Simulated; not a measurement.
# LiTaS2: a relaxation, part 2 of 2

The task: find the equilibrium cell of LiTaS2.

DFT PBE, scalar-relativistic, plane waves, PAW. Earlier steps stand in the parts before.

## (4) Changed: xc_grid 1

input.yaml reads:

```yaml
crystal:
  lattice:
    - [3.3567938559, 0.0, 0.0]
    - [-1.6783969279, 2.9070687545, 0.0]
    - [0.0, 0.0, 12.9567317391]
  atoms:
    - { symbol: Li, position: [0.0, 0.0, 0.5] }
    - { symbol: Li, position: [0.0, 0.0, 0.0] }
    - { symbol: Ta, position: [0.0, 0.0, 0.75] }
    - { symbol: Ta, position: [0.0, 0.0, 0.25] }
    - { symbol: S, position: [0.6666666667, 0.3333333333, 0.6281815452] }
    - { symbol: S, position: [0.3333333333, 0.6666666667, 0.3718184548] }
    - { symbol: S, position: [0.3333333333, 0.6666666667, 0.1281815452] }
    - { symbol: S, position: [0.6666666667, 0.3333333333, 0.8718184548] }
basis:
  ecutwfc: 420
  xc_grid: 1
kpoints:
  mp_grid: { grid: [12, 12, 2] }
hamiltonian:
  xc: pbe
scf:
  occupations: { method: gaussian, width: 0.02 }
output:
  forces: true
  eigenvalues: true
  stress: true
```

Run with:

```sh
$ dft run input.yaml --threads 4 --pin off --max-ram 9216MiB --backend cpu --events-out ev --progress --plain --runs-dir out
```

Standard output, cut to the lines that bear on the results:

```text
Warning: RAYON_NUM_THREADS=4 ignored (pool sized by the plan → 4); use --threads N
[...]
Pseudopotentials: kind: paw
Pseudopotential: Li, paw, valence charge 3, recommended cutoff 420 eV (normal), Li.paw
Pseudopotential: Ta, paw, valence charge 13, recommended cutoff 420 eV (normal), Ta.paw
Pseudopotential: S, paw, valence charge 6, recommended cutoff 420 eV (normal), S.paw
Functional definition: PBE
[...]
Crystal: 8 atoms, lattice volume = 126.437 Å³
Basis set: ecut = 420 eV, 2527 PW (Γ)
Bands: 36, of which v1, the nominal top of the filled ones, is band 28 counted from 1 (27 counted from 0)
Symmetry: 24 space group operations
Space group: P63/mmc (ITA 194), of the structure as read, at distance tolerance 5.0e-5 Å
k-points: 38 of 288
[...]
SCF iter   1: F=—  HF=-23892.455689 eV  |F-HF|=—  |Δ(HF+E_count)|=         —  Δρ=4.11e-3  dr2=4.52e-2  ethr=1.77e-3  ⟨swp⟩=7.0  Hψ=6406  notcnv=0
[...]
SCF iter   6: F=-23892.454003 eV  HF=-23892.454003 eV  |F-HF|=4.41e-9  |Δ(HF+E_count)|=   4.01e-7  Δρ=3.86e-6  dr2=1.98e-8  ethr=1.79e-10  ⟨swp⟩=8.9  Hψ=6124  notcnv=0
[...]
SCF converged after 6 iterations
Free energy (F): -23892.454003 eV
[...]
E sigma→0 (E₀):  -23892.454003 eV
Fermi energy:    11.700222 eV
[...]
--- Forces (eV/Å), atoms counted from 1 ---
  atom   1  Li     0.00000000     0.00000000     0.00000000
  atom   2  Li     0.00000000     0.00000000     0.00000000
  atom   3  Ta     0.00000000     0.00000000     0.00000000
  atom   4  Ta     0.00000000     0.00000000     0.00000000
  atom   5  S     -0.00000000    -0.00000000    -0.00068387
  atom   6  S      0.00000000     0.00000000     0.00068387
  atom   7  S      0.00000000     0.00000000    -0.00068387
  atom   8  S     -0.00000000    -0.00000000     0.00068387
[...]
--- Stress (GPa, compression-positive) ---
        0.008698       0.000000       0.000000
        0.000000       0.008698       0.000000
        0.000000       0.000000       0.027689
  P = ⅓ Tr σ = 0.0150 GPa (0.150 kbar)
--- Band table (eV; the first three rows and the last of 38) ---
[...]
```

It took 2.5 s on 4 threads of Arm Neoverse V1, shared host; peak memory 0.5 GiB.

```csv
run,ending,energy change,pressure (GPa),gap (eV),force (eV/Å),cycles,time
step 3,converged,0,0.0,0.74,0.00,-,13 s
variant,converged,0.0 meV/atom,0.0,0.74,0.00,6,2.5 s
```

Changing the numerical grids leaves the energy as it was (0.0 meV/atom).

## (5) Results

The summary covers parts 1 to 2. Changes of volume or cell count from the first structure of part 1.

| quantity | value |
| --- | --- |
| relaxed cell | a = 3.357 Å, b = 3.357 Å, c = 12.957 Å, α = 90.00°, β = 90.00°, γ = 120.00° |
| space group (0.01 Å) | P6_3/mmc (No. 194) |
| volume | 15.80 Å³/atom |
| formation energy (elements from runs with the same settings, not shown) | -1.29 eV/atom |
| gap on the mesh | 0.74 eV |
| step 4, run with xc_grid 1 (against step 3) | 0.0 meV/atom |

What this shows: The cell grew by 1.0 % in volume on relaxing. These runs have no spin-orbit coupling; with Ta it would split and shift bands.

These are semilocal Kohn-Sham gaps, which aren't the measured quantity. Such gaps usually fall short of the measured ones.
